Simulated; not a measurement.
**MgZr under changes of volume**

One of the cells (22.218 Å³/atom); the others are scaled copies at fixed shape and fractional positions:

```
CELL_PARAMETERS angstrom
3.15641 0.00000 0.00000
0.00000 3.15641 0.00000
0.00000 0.00000 4.46017
ATOMIC_POSITIONS crystal
Zr 0.50000 0.50000 0.50000
Mg 0.00000 0.00000 0.00000
```

The cell comes from a database or a generator and needn't be the stable form of this composition.

```yaml
Program: an electronic-structure code
Functional: PBE
Potentials_or_basis: all-electron LAPW, scalar-relativistic
Cutoff: 190 eV (chosen from the basis error)
Basis_error_allowed: 0.0005 eV/atom
k_mesh: 8 × 8 × 6
Occupations: fermi-dirac, width 0.05 eV
Spin: no spin polarisation
```

| volume (Å³/atom) | energy over the lowest point (meV/atom) | pressure (GPa) |
| --- | --- | --- |
| 20.885 | ? | ? |
| 21.329 | 7.30 | 2.9 |
| 21.774 | 1.57 | 1.3 |
| 22.218 | 0.00 | -0.1 |
| 22.663 | 2.19 | -1.4 |
| 23.107 | 7.81 | -2.6 |
| 23.551 | 16.51 | -3.6 |

**Question.** What does the run at 20.885 Å³/atom give?

**Answer.** Energy over the lowest point 17.58 meV/atom; pressure 4.6 GPa.

Worked out: A Birch-Murnaghan fit of order 3 (a polynomial in V^(-2/3)) to the other rows has its minimum at 22.17 Å³/atom with B0 = V·E''(V) = 68 GPa and B' = 3.8 at fixed shape and positions, which overstates the stiffness. It gives 17.59 meV/atom at 20.885 Å³/atom, against the run's 17.58, and -dE/dV = 4.6 GPa, against 4.6.

Energies are extrapolated to zero smearing.

The runs don't all hold the same shells in valence.

Cost: 7 timed runs behind this (PBE single point; inputs of 2 atoms) needed 3.3 to 3.8 s of wall time each (median 3.5 s), on one thread of AMD EPYC 9R45 (Zen 5). Launch command: `dft run input.yaml --threads 1 --pin off --max-ram 3072MiB --backend cpu --events-out ev --progress --plain --runs-dir out`. The hosts were shared, and the program was a development build.
